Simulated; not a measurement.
# C: element swaps in one structure, part 3 of 4

What happens to the structure of C under C → Pb; C → B? Each swap replaces an element on all its sites; cell and atoms are relaxed again.

DFT PBE, scalar-relativistic, plane waves, PAW. Earlier steps stand in the parts before.

## (8) Coarse relaxation (B)

Input file input.yaml:

```yaml
crystal:
  lattice:
    - [2.6216275711, 0.0, 0.0]
    - [-1.3108137856, 2.2703960758, 0.0]
    - [0.0, 0.0, 8.9977537231]
  atoms:
    - { symbol: B, position: [0.0, 0.0, 0.25] }
    - { symbol: B, position: [0.0, 0.0, 0.75] }
    - { symbol: B, position: [0.3333333333, 0.6666666667, 0.25] }
    - { symbol: B, position: [0.6666666667, 0.3333333333, 0.75] }
basis:
  ecutwfc: 420
kpoints:
  mp_grid: { grid: [12, 12, 2] }
hamiltonian:
  xc: pbe
scf:
  occupations: { method: gaussian, width: 0.1 }
output:
  forces: true
  stress: true
  eigenvalues: true
relax:
  adjacent_minimum: "off"
  f_tol: 0.05
  max_steps: 60
  cell: { stress_tol: 0.5 }
```

Started as:

```sh
dft run input.yaml --threads 1 --pin off --max-ram 2560MiB --backend cpu --events-out ev --progress --plain --runs-dir out
```

Log:

```text
Warning: RAYON_NUM_THREADS=1 ignored (pool sized by the plan → 1); use --threads N
Engine: dft, x86_64-unknown-linux-gnu
Pseudopotentials: kind: paw
Pseudopotential: B, paw, valence charge 3, recommended cutoff 420 eV (normal), B.paw
Functional definition: PBE
  parameter kappa = 0.804
  parameter beta = 0.06672455060314922
  exchange = pbe_x(kappa = kappa, mu = beta*pi^2/3)
  correlation = pbe_c(beta = beta)
Crystal: 4 atoms, lattice volume = 53.556 Å³
Basis set: ecut = 420 eV, 1069 PW (Γ), exchange–correlation on 36×36×128 points (8 copies of the dense FFT grid, shifted against one another)
Bands: 10, of which v1, the nominal top of the filled ones, is band 6 counted from 1 (5 counted from 0)
Symmetry: 24 space group operations
Space group: P63/mmc (ITA 194), of the structure as read, at distance tolerance 3.8e-5 Å
k-points: 38 of 288
Non-local potential: B, projectors of the file, l = 0: 2, l = 1: 2, l = 2: 1
PAW form: soft (Blöchl's): semilocal exchange-correlation on the pseudo side does not see the compensation charge
PAW one-centre angular grid: B, 110 points (default); XC on 64 Gauss nodes
Initial density: superposition of atomic densities (neutral atoms: chi_scale 0, normalization atom), corrected by the library's trained network
Initial wavefunctions: pseudopotential atomic-orbital guess
Functional: x = pbe(κ = 0.804, μ = 0.2195149727645171), c = pbe(β = 0.06672455060314922)
SCF iter   1: F=—  HF=-616.572009 eV  |F-HF|=—  |Δ(HF+E_count)|=         —  Δρ=2.24e-3  dr2=8.23e-4  ethr=1.77e-3  ⟨swp⟩=5.9  Hψ=2648  notcnv=0
preconditioner: auto → LDOS  [metal: Δε(μ)=0.116 eV  Ē_g=8.672 eV  σ=0.100 eV  W_gap=0.46  n_scr=6 (ndim 8)  ℏωp=17.6 eV  f_vac=0.176  D(μ)=4.84/eV (n_scr^D=64)  β→1.0]
SCF iter   2: F=—  HF=-616.575275 eV  |F-HF|=—  |Δ(HF+E_count)|=   3.27e-3  Δρ=9.34e-4  dr2=1.01e-4  ethr=6.86e-6  ⟨swp⟩=2.1  Hψ=943  notcnv=0  defer=14
SCF iter   3: F=—  HF=-616.575494 eV  |F-HF|=—  |Δ(HF+E_count)|=   2.19e-4  Δρ=4.49e-4  dr2=2.17e-5  ethr=8.43e-7  ⟨swp⟩=2.5  Hψ=546  notcnv=0  defer=14
SCF iter   4: F=—  HF=-616.575555 eV  |F-HF|=—  |Δ(HF+E_count)|=   6.17e-5  Δρ=1.15e-4  dr2=1.78e-6  ethr=1.81e-7  ⟨swp⟩=2.6  Hψ=604  notcnv=0  defer=14
iter 5 did not close the SCF: its close was put off for the readings that it lacked (scf_convergence_deferred on its scf_iter line)
SCF iter   5: F=-616.575561 eV  HF=-616.575561 eV  |F-HF|=1.83e-7  |Δ(HF+E_count)|=   5.49e-6  Δρ=1.93e-5  dr2=5.11e-8  ethr=1.48e-8  ⟨swp⟩=2.4  Hψ=590  notcnv=0  defer=14
SCF iter   6: F=-616.575561 eV  HF=-616.575561 eV  |F-HF|=2.24e-9  |Δ(HF+E_count)|=   1.97e-7  Δρ=2.90e-6  dr2=2.15e-9  ethr=4.26e-10  ⟨swp⟩=4.1  Hψ=1930  notcnv=0
SCF 1 converged in 6 iterations: F = -616.575561 eV  dr2 = 2.15e-9
relax step   1: F+E_penalty+E_count = -616.57556103 eV  Δ(F+E_penalty+E_count) = +0.000e0 eV  max|allowed force component| = 3.932e-17 eV/Å  Δτ_max = 0.0000 Å  P = +39.103 GPa  Ω = 53.556 Å³  (6 SCF iters, dr2 threshold 1.00e-7 eV, accepted)
Crystal: 4 atoms, lattice volume = 58.924 Å³
Basis set: ecut = 420 eV, 1153 PW (Γ), exchange–correlation on 36×36×128 points (8 copies of the dense FFT grid, shifted against one another)
Initial density: handed on by an earlier stage of this run
Initial wavefunctions: those handed on with the density
iter 1 solved again at ethr=2.24e-3 eV; its pass at ethr=3.10e-3 eV (dr2=2.69e-1 eV) is discarded
SCF iter   1: F=—  HF=-618.079411 eV  |F-HF|=—  |Δ(HF+E_count)|=         —  Δρ=1.71e-2  dr2=2.66e-1  ethr=2.24e-3  ⟨swp⟩=1.0  Hψ=3173  notcnv=0
preconditioner: auto → LDOS  [metal: Δε(μ)=0.057 eV  Ē_g=8.030 eV  σ=0.100 eV  W_gap=0.31  n_scr=4 (ndim 8)  ℏωp=16.8 eV  f_vac=0.184  D(μ)=3.18/eV (n_scr^D=38)  β→1.0]
SCF iter   2: F=—  HF=-617.982483 eV  |F-HF|=—  |Δ(HF+E_count)|=   9.69e-2  Δρ=7.04e-3  dr2=1.61e-2  ethr=2.22e-3  ⟨swp⟩=2.9  Hψ=714  notcnv=0
SCF iter   3: F=—  HF=-618.001330 eV  |F-HF|=—  |Δ(HF+E_count)|=   1.88e-2  Δρ=1.52e-3  dr2=1.77e-3  ethr=1.34e-4  ⟨swp⟩=2.6  Hψ=768  notcnv=0
SCF iter   4: F=—  HF=-618.001356 eV  |F-HF|=—  |Δ(HF+E_count)|=   2.63e-5  Δρ=2.27e-4  dr2=2.30e-5  ethr=1.47e-5  ⟨swp⟩=2.1  Hψ=607  notcnv=0
SCF iter   5: F=—  HF=-618.001378 eV  |F-HF|=—  |Δ(HF+E_count)|=   2.20e-5  Δρ=2.64e-5  dr2=2.24e-7  ethr=3.33e-9  ⟨swp⟩=5.0  Hψ=2314  notcnv=0
SCF iter   6: F=-618.001378 eV  HF=-618.001378 eV  |F-HF|=2.99e-9  |Δ(HF+E_count)|=   1.73e-7  Δρ=3.31e-6  dr2=2.59e-9  ethr=1.86e-9  ⟨swp⟩=2.0  Hψ=1370  notcnv=0
SCF 2 converged in 6 iterations: F = -618.001378 eV  dr2 = 2.59e-9
relax step   2: F+E_penalty+E_count = -618.00137808 eV  Δ(F+E_penalty+E_count) = -1.426e0 eV  max|allowed force component| = 5.551e-17 eV/Å  Δτ_max = 0.0000 Å  P = +18.026 GPa  Ω = 58.924 Å³  energy of the carried Pulay correction = -5.276e-3 eV  (6 SCF iters, dr2 threshold 4.00e-7 eV, accepted)
Crystal: 4 atoms, lattice volume = 63.968 Å³
Basis set: ecut = 420 eV, 1265 PW (Γ), exchange–correlation on 36×36×128 points (8 copies of the dense FFT grid, shifted against one another)
iter 1 solved again at ethr=1.58e-3 eV; its pass at ethr=3.10e-3 eV (dr2=1.89e-1 eV) is discarded
SCF iter   1: F=—  HF=-618.581053 eV  |F-HF|=—  |Δ(HF+E_count)|=         —  Δρ=1.40e-2  dr2=1.87e-1  ethr=1.58e-3  ⟨swp⟩=1.0  Hψ=3097  notcnv=0
preconditioner: auto → LDOS  [metal: Δε(μ)=0.053 eV  Ē_g=7.697 eV  σ=0.100 eV  W_gap=0.29  n_scr=4 (ndim 8)  ℏωp=16.1 eV  f_vac=0.175  D(μ)=2.56/eV (n_scr^D=24)  β→1.0]
SCF iter   2: F=—  HF=-618.504648 eV  |F-HF|=—  |Δ(HF+E_count)|=   7.64e-2  Δρ=5.17e-3  dr2=1.62e-2  ethr=1.56e-3  ⟨swp⟩=2.9  Hψ=725  notcnv=0
SCF iter   3: F=—  HF=-618.513103 eV  |F-HF|=—  |Δ(HF+E_count)|=   8.45e-3  Δρ=8.96e-4  dr2=2.36e-4  ethr=1.35e-4  ⟨swp⟩=3.0  Hψ=762  notcnv=0
SCF iter   4: F=—  HF=-618.513385 eV  |F-HF|=—  |Δ(HF+E_count)|=   2.82e-4  Δρ=1.06e-4  dr2=1.77e-6  ethr=1.97e-6  ⟨swp⟩=2.5  Hψ=632  notcnv=0
SCF iter   5: F=-618.513388 eV  HF=-618.513388 eV  |F-HF|=3.74e-8  |Δ(HF+E_count)|=   2.89e-6  Δρ=1.85e-5  dr2=8.50e-8  ethr=3.33e-9  ⟨swp⟩=6.5  Hψ=2086  notcnv=0
SCF 3 converged in 5 iterations: F = -618.513388 eV  dr2 = 8.50e-8
relax step   3: F+E_penalty+E_count = -618.51338769 eV  Δ(F+E_penalty+E_count) = -5.120e-1 eV  max|allowed force component| = 2.729e-16 eV/Å  Δτ_max = 0.0000 Å  P = +3.526 GPa  Ω = 63.968 Å³  energy of the carried Pulay correction = -9.802e-3 eV  (5 SCF iters, dr2 threshold 4.00e-7 eV, accepted)
[... from here on, the SCF cycles and remarks between the steps are left out ...]
relax step   4: F+E_penalty+E_count = -618.54062087 eV  Δ(F+E_penalty+E_count) = -2.723e-2 eV  max|allowed force component| = 2.729e-16 eV/Å  Δτ_max = 0.0000 Å  P = +0.619 GPa  Ω = 65.067 Å³  energy of the carried Pulay correction = -1.074e-2 eV  (4 SCF iters, dr2 threshold 4.00e-7 eV, accepted)
relax step   5: F+E_penalty+E_count = -618.54494563 eV  Δ(F+E_penalty+E_count) = -4.325e-3 eV  max|allowed force component| = 7.864e-17 eV/Å  Δτ_max = 0.0000 Å  P = -0.145 GPa  Ω = 64.325 Å³  energy of the carried Pulay correction = -1.013e-2 eV  (4 SCF iters, dr2 threshold 4.00e-7 eV, accepted)
relax step   6: F+E_penalty+E_count = -618.55840371 eV  Δ(F+E_penalty+E_count) = -1.346e-2 eV  max|allowed force component| = 1.064e-16 eV/Å  Δτ_max = 0.0000 Å  P = -1.209 GPa  Ω = 61.599 Å³  energy of the carried Pulay correction = -7.784e-3 eV  (6 SCF iters, accepted)
relax step   7: F+E_penalty+E_count = -618.57899022 eV  Δ(F+E_penalty+E_count) = -2.059e-2 eV  max|allowed force component| = 2.174e-16 eV/Å  Δτ_max = 0.0000 Å  P = -1.783 GPa  Ω = 58.486 Å³  energy of the carried Pulay correction = -4.963e-3 eV  (6 SCF iters, dr2 threshold 4.00e-7 eV, accepted)
relax step   8: F+E_penalty+E_count = -618.61096664 eV  Δ(F+E_penalty+E_count) = -3.198e-2 eV  max|allowed force component| = 3.469e-16 eV/Å  Δτ_max = 0.0000 Å  P = -1.665 GPa  Ω = 55.203 Å³  energy of the carried Pulay correction = -1.811e-3 eV  (6 SCF iters, dr2 threshold 4.00e-7 eV, accepted)
relax step   9: F+E_penalty+E_count = -618.66170905 eV  Δ(F+E_penalty+E_count) = -5.074e-2 eV  max|allowed force component| = 9.252e-17 eV/Å  Δτ_max = 0.0000 Å  P = -1.608 GPa  Ω = 51.920 Å³  energy of the carried Pulay correction = +1.541e-3 eV  (6 SCF iters, dr2 threshold 4.00e-7 eV, accepted)
relax step  10: F+E_penalty+E_count = -618.74914365 eV  Δ(F+E_penalty+E_count) = -8.743e-2 eV  max|allowed force component| = 1.989e-16 eV/Å  Δτ_max = 0.0000 Å  P = -1.865 GPa  Ω = 48.670 Å³  energy of the carried Pulay correction = +5.073e-3 eV  (6 SCF iters, dr2 threshold 4.00e-7 eV, accepted)
relax step  11: F+E_penalty+E_count = -618.89617676 eV  Δ(F+E_penalty+E_count) = -1.470e-1 eV  max|allowed force component| = 2.174e-16 eV/Å  Δτ_max = 0.0000 Å  P = -2.664 GPa  Ω = 45.594 Å³  energy of the carried Pulay correction = +8.631e-3 eV  (6 SCF iters, dr2 threshold 4.00e-7 eV, accepted)
relax step  12: F+E_penalty+E_count = -619.06255280 eV  Δ(F+E_penalty+E_count) = -1.664e-1 eV  max|allowed force component| = 1.989e-16 eV/Å  Δτ_max = 0.0000 Å  P = -2.905 GPa  Ω = 42.406 Å³  energy of the carried Pulay correction = +1.257e-2 eV  (6 SCF iters, dr2 threshold 4.00e-7 eV, accepted)
relax step  13: F+E_penalty+E_count = -619.28816108 eV  Δ(F+E_penalty+E_count) = -2.256e-1 eV  max|allowed force component| = 6.014e-17 eV/Å  Δτ_max = 0.0000 Å  P = -2.491 GPa  Ω = 39.182 Å³  energy of the carried Pulay correction = +1.682e-2 eV  (6 SCF iters, dr2 threshold 4.00e-7 eV, accepted)
relax step  14: F+E_penalty+E_count = -619.62636124 eV  Δ(F+E_penalty+E_count) = -3.382e-1 eV  max|allowed force component| = 1.515e-16 eV/Å  Δτ_max = 0.0000 Å  P = -1.903 GPa  Ω = 36.175 Å³  energy of the carried Pulay correction = +2.107e-2 eV  (6 SCF iters, dr2 threshold 4.00e-7 eV, accepted)
relax step  15: F+E_penalty+E_count = -620.14101125 eV  Δ(F+E_penalty+E_count) = -5.147e-1 eV  max|allowed force component| = 1.110e-16 eV/Å  Δτ_max = 0.0000 Å  P = -1.351 GPa  Ω = 33.181 Å³  energy of the carried Pulay correction = +2.559e-2 eV  (6 SCF iters, dr2 threshold 4.00e-7 eV, accepted)
relax step  16: F+E_penalty+E_count = -620.44024340 eV  Δ(F+E_penalty+E_count) = -2.992e-1 eV  max|allowed force component| = 6.014e-17 eV/Å  Δτ_max = 0.0000 Å  P = +3.152 GPa  Ω = 30.240 Å³  energy of the carried Pulay correction = +3.033e-2 eV  (6 SCF iters, dr2 threshold 4.00e-7 eV, accepted)
relax step  17: F+E_penalty+E_count = -620.44220899 eV  Δ(F+E_penalty+E_count) = -1.966e-3 eV  max|allowed force component| = 2.232e-16 eV/Å  Δτ_max = 0.0000 Å  P = +1.763 GPa  Ω = 30.556 Å³  energy of the carried Pulay correction = +2.981e-2 eV  (6 SCF iters, dr2 threshold 4.00e-7 eV, accepted)
relax step  18: F+E_penalty+E_count = -620.44339057 eV  Δ(F+E_penalty+E_count) = -1.182e-3 eV  max|allowed force component| = 1.411e-16 eV/Å  Δτ_max = 0.0000 Å  P = -0.880 GPa  Ω = 30.845 Å³  energy of the carried Pulay correction = +2.932e-2 eV  (6 SCF iters, dr2 threshold 4.00e-7 eV, accepted)
relax step  19: F+E_penalty+E_count = -620.44416887 eV  Δ(F+E_penalty+E_count) = -7.783e-4 eV  max|allowed force component| = 2.868e-16 eV/Å  Δτ_max = 0.0000 Å  P = +0.060 GPa  Ω = 30.748 Å³  energy of the carried Pulay correction = +2.948e-2 eV  (6 SCF iters, dr2 threshold 4.00e-7 eV, accepted)
relax step  20: F+E_penalty+E_count = -620.48327345 eV  Δ(F+E_penalty+E_count) = -3.910e-2 eV  max|allowed force component| = 2.961e-16 eV/Å  Δτ_max = 0.0000 Å  P = +1.154 GPa  Ω = 30.748 Å³  stress off target by 1.91e0 GPa  SCF on the basis re-selected at this cell (its energy is not comparable with the rows above)  (6 SCF iters)
relax step  21: F+E_penalty+E_count = -620.48390807 eV  Δ(F+E_penalty+E_count) = -6.346e-4 eV  max|allowed force component| = 2.082e-16 eV/Å  Δτ_max = 0.0000 Å  P = +0.031 GPa  Ω = 30.888 Å³  energy of the carried Pulay correction = -2.751e-4 eV  (6 SCF iters, dr2 threshold 4.00e-7 eV, accepted)
iter 1 solved again at ethr=1.38e-8 eV; its pass at ethr=3.10e-3 eV (dr2=1.66e-6 eV) is discarded
SCF iter   1: F=—  HF=-620.484276 eV  |F-HF|=—  |Δ(HF+E_count)|=         —  Δρ=2.05e-5  dr2=1.30e-8  ethr=1.38e-8  ⟨swp⟩=3.1  Hψ=3408  notcnv=0
preconditioner: auto → none  [metal: Δε(μ)=0.047 eV  Ē_g=9.674 eV  σ=0.100 eV  W_gap=0.26  n_scr=2 (ndim 8)  ℏωp=23.1 eV  f_vac=0.000  D(μ)=1.22/eV (n_scr^D=8)]
iter 2 did not close the SCF: its close was put off for the readings that it lacked (scf_convergence_deferred on its scf_iter line)
SCF iter   2: F=-620.484278 eV  HF=-620.484278 eV  |F-HF|=2.15e-8  |Δ(HF+E_count)|=   2.06e-6  Δρ=1.05e-5  dr2=3.36e-9  ethr=1.08e-10  ⟨swp⟩=2.4  Hψ=596  notcnv=0
iter 3 did not close the SCF: its close was put off for the readings that it lacked (scf_convergence_deferred on its scf_iter line)
SCF iter   3: F=-620.484278 eV  HF=-620.484278 eV  |F-HF|=8.53e-12  |Δ(HF+E_count)|=   2.20e-8  Δρ=2.48e-7  dr2=4.16e-12  ethr=2.80e-11  ⟨swp⟩=2.0  Hψ=602  notcnv=0
iter 4 did not close the SCF: its close was put off for the readings that it lacked (scf_convergence_deferred on its scf_iter line)
SCF iter   4: F=-620.484278 eV  HF=-620.484278 eV  |F-HF|=0.00e0  |Δ(HF+E_count)|=  1.28e-11  Δρ=3.88e-8  dr2=1.74e-13  ethr=1.00e-12  ⟨swp⟩=1.0  Hψ=380  notcnv=0
iter 5 did not close the SCF: its close was put off for the readings that it lacked (scf_convergence_deferred on its scf_iter line)
SCF iter   5: F=-620.484278 eV  HF=-620.484278 eV  |F-HF|=2.27e-13  |Δ(HF+E_count)|=  1.14e-13  Δρ=1.02e-8  dr2=2.21e-14  ethr=1.00e-12  ⟨swp⟩=1.0  Hψ=380  notcnv=0
SCF iter   6: F=-620.484278 eV  HF=-620.484278 eV  |F-HF|=0.00e0  |Δ(HF+E_count)|=    0.00e0  Δρ=1.90e-9  dr2=1.22e-15  ethr=1.00e-12  ⟨swp⟩=1.0  Hψ=912  notcnv=0
SCF 22 converged in 6 iterations: F = -620.484278 eV  dr2 = 1.22e-15
relax step  22: F+E_penalty+E_count = -620.48427794 eV  Δ(F+E_penalty+E_count) = -3.699e-4 eV  max|allowed force component| = 2.637e-16 eV/Å  Δτ_max = 0.0000 Å  P = +0.046 GPa  Ω = 30.888 Å³  stress off target by 6.50e-2 GPa  SCF on the basis re-selected at this cell (its energy is not comparable with the rows above)  (6 SCF iters)
basis re-selected at this cell: Δ(F+E_penalty+E_count) = -3.699e-4 eV, ΔP = +0.015 GPa vs the last step (what re-selecting the basis moved, of the pressure what is left beyond the Pulay correction that the steps carried, after the strain that the cell walked since its last selection, with what the two solves' SCF thresholds leave and, on support functions, any second-order correction that the steps lacked; it is no measure of the basis error at this ecutwfc). This SCF's stress stands 6.50e-2 GPa from its target on what of the cell is left free (relax.cell.stress_tol is 5.00e-1 GPa) and its largest allowed force component is 2.64e-16 eV/Å (relax.f_tol is 5.00e-2 eV/Å): within both
SCF converged after 6 iterations
Free energy (F): -620.484278 eV
Harris-Foulkes:  -620.484278 eV  (|F-HF|=0.00e0)
Internal energy: -620.478195 eV  (E = F + TS)
E sigma→0 (E₀):  -620.481236 eV
Entropy (-TS):   -0.006083 eV (-1.521 meV/atom)
Fermi energy:    8.567406 eV
--- Per-component energies (eV) ---
  E_band       = 34.401795
  E_kinetic    = 184.206207
  E_local      = -67.489287  (includes V_loc(G=0)·N_el)
  E_nonlocal   = 50.994811
  E_hartree    = 13.221089
  E_xc         = -125.934790
  E_vxc        = -149.125616  (∫ρ·V_xc dr)
  E_paw        = -314.278311  (= ΣΔE_a)
  E_vpaw       = -10.626487  (= ΣTr[D̂ρ^β])
  E_aug_tail   = -0.000009  (compensation charges beyond the density's cutoff)
  E_ewald      = -361.197904
  E_smearing   = -0.006083  (= −TS)
  E_closure    = -0.000000  (closes the sum)
  Σ components = -620.484278   (vs F -620.484278, Δ=0.00e0)
--- Forces (eV/Å), atoms counted from 1 ---
  atom   1  B     -0.00000000    -0.00000000     0.00000000
  atom   2  B      0.00000000     0.00000000     0.00000000
  atom   3  B      0.00000000     0.00000000     0.00000000
  atom   4  B     -0.00000000    -0.00000000     0.00000000
  max |Σ_I F_I| component: 5.55e-17 eV/Å
--- Stress (GPa, compression-positive) ---
        0.064970      -0.000000       0.000000
       -0.000000       0.064970       0.000000
        0.000000       0.000000       0.008142
  P = ⅓ Tr σ = 0.0460 GPa (0.460 kbar)
--- Band table (eV; the first three rows and the last of 38) ---
  k-point 0: bands = ["-5.8899", "1.4252", "2.3166", "7.8929", "7.8929", "9.7191", "9.7191", "15.8197", "16.0799", "16.2550"]
  k-point 1: bands = ["-3.9305", "-3.9305", "8.9910", "8.9910", "8.9910", "8.9910", "10.6556", "10.6556", "15.8886", "15.8886"]
  k-point 2: bands = ["-5.7679", "1.5609", "2.4065", "7.0929", "7.4288", "9.6847", "9.9300", "15.3770", "15.6015", "16.0810"]
  k-point 37: bands = ["0.8785", "0.8785", "1.9370", "1.9370", "2.5709", "2.5709", "13.4311", "13.4311", "14.0856", "14.0856"]
--- Relaxed structure (20 steps of the walk, 20 accepted, 2 SCFs on fresh bases) ---
  F+E_penalty+E_count = -620.48427794 eV   max|allowed force component| = 2.637e-16 eV/Å   (the final SCF, on the basis selected at the relaxed cell)
  cell:  # Å, volume = 30.8879 Å³
    - [3.004079346637153, 3.307878794229519e-11, 0.0]
    - [-1.5020396733472237, 2.601609029155394, 0.0]
    - [0.0, 0.0, 3.9521615529532133]
  atoms:
    - { symbol: B, position: [3.7777072618107246e-33, 2.8657701614802657e-32, 0.24999999999999997] }
    - { symbol: B, position: [-2.5290014239822696e-33, -2.7837698312568254e-32, 0.7499999999999998] }
    - { symbol: B, position: [0.33333333333333326, 0.6666666666666667, 0.24999999999999997] }
    - { symbol: B, position: [0.666666666666667, 0.3333333333333333, 0.7499999999999998] }
```

Wall time 27 s (1 thread of Intel Xeon Platinum 8259CL at 2.50GHz (Skylake/Cascade Lake), shared host); peak memory 0.38 GiB.

Step by step:

| step | E - E(step 1) (eV/cell) | largest force component (eV/Å) | pressure (GPa) | volume (Å³) |
| --- | --- | --- | --- | --- |
| 1 | 0.0000 | 0.0000 | 39.10 | 53.56 |
| 2 | -1.4258 | 0.0000 | 18.03 | 58.92 |
| 3 | -1.9378 | 0.0000 | 3.53 | 63.97 |
| 4 | -1.9651 | 0.0000 | 0.62 | 65.07 |
| 5 | -1.9694 | 0.0000 | -0.15 | 64.32 |
| 6 | -1.9828 | 0.0000 | -1.21 | 61.60 |
| 7 | -2.0034 | 0.0000 | -1.78 | 58.49 |
| 8 | -2.0354 | 0.0000 | -1.66 | 55.20 |
| 9 | -2.0861 | 0.0000 | -1.61 | 51.92 |
| 10 | -2.1736 | 0.0000 | -1.87 | 48.67 |
| 11 | -2.3206 | 0.0000 | -2.66 | 45.59 |
| 12 | -2.4870 | 0.0000 | -2.90 | 42.41 |
| 13 | -2.7126 | 0.0000 | -2.49 | 39.18 |
| 14 | -3.0508 | 0.0000 | -1.90 | 36.18 |
| 15 | -3.5655 | 0.0000 | -1.35 | 33.18 |
| 16 | -3.8647 | 0.0000 | 3.15 | 30.24 |
| 17 | -3.8666 | 0.0000 | 1.76 | 30.56 |
| 18 | -3.8678 | 0.0000 | -0.88 | 30.84 |
| 19 | -3.8686 | 0.0000 | 0.06 | 30.75 |
| 20 | -3.9077 | 0.0000 | 1.15 | 30.75 |
| 21 | -3.9083 | 0.0000 | 0.03 | 30.89 |
| 22 | -3.9087 | 0.0000 | 0.05 | 30.89 |

Step 1 is the start. Steps 20, 22 each repeat the geometry before them on a plane-wave basis chosen anew, so the energy can jump there without any move.

|  | before | after | change |
| --- | --- | --- | --- |
| a (Å) | 2.622 | 3.004 | +14.6 % |
| b (Å) | 2.622 | 3.004 | +14.6 % |
| c (Å) | 8.998 | 3.952 | -56.1 % |
| volume (Å³/atom) | 13.39 | 7.72 | -42.3 % |
| shortest distance (Å) | 1.514 | 1.734 | +14.6 % |
| space group (0.01 Å) | P6_3/mmc | P6_3/mmc | same |

Forces and stress were held to the start's 24 operations: a distortion of lower symmetry was not tested.

(Continued in part 4 of 4.)
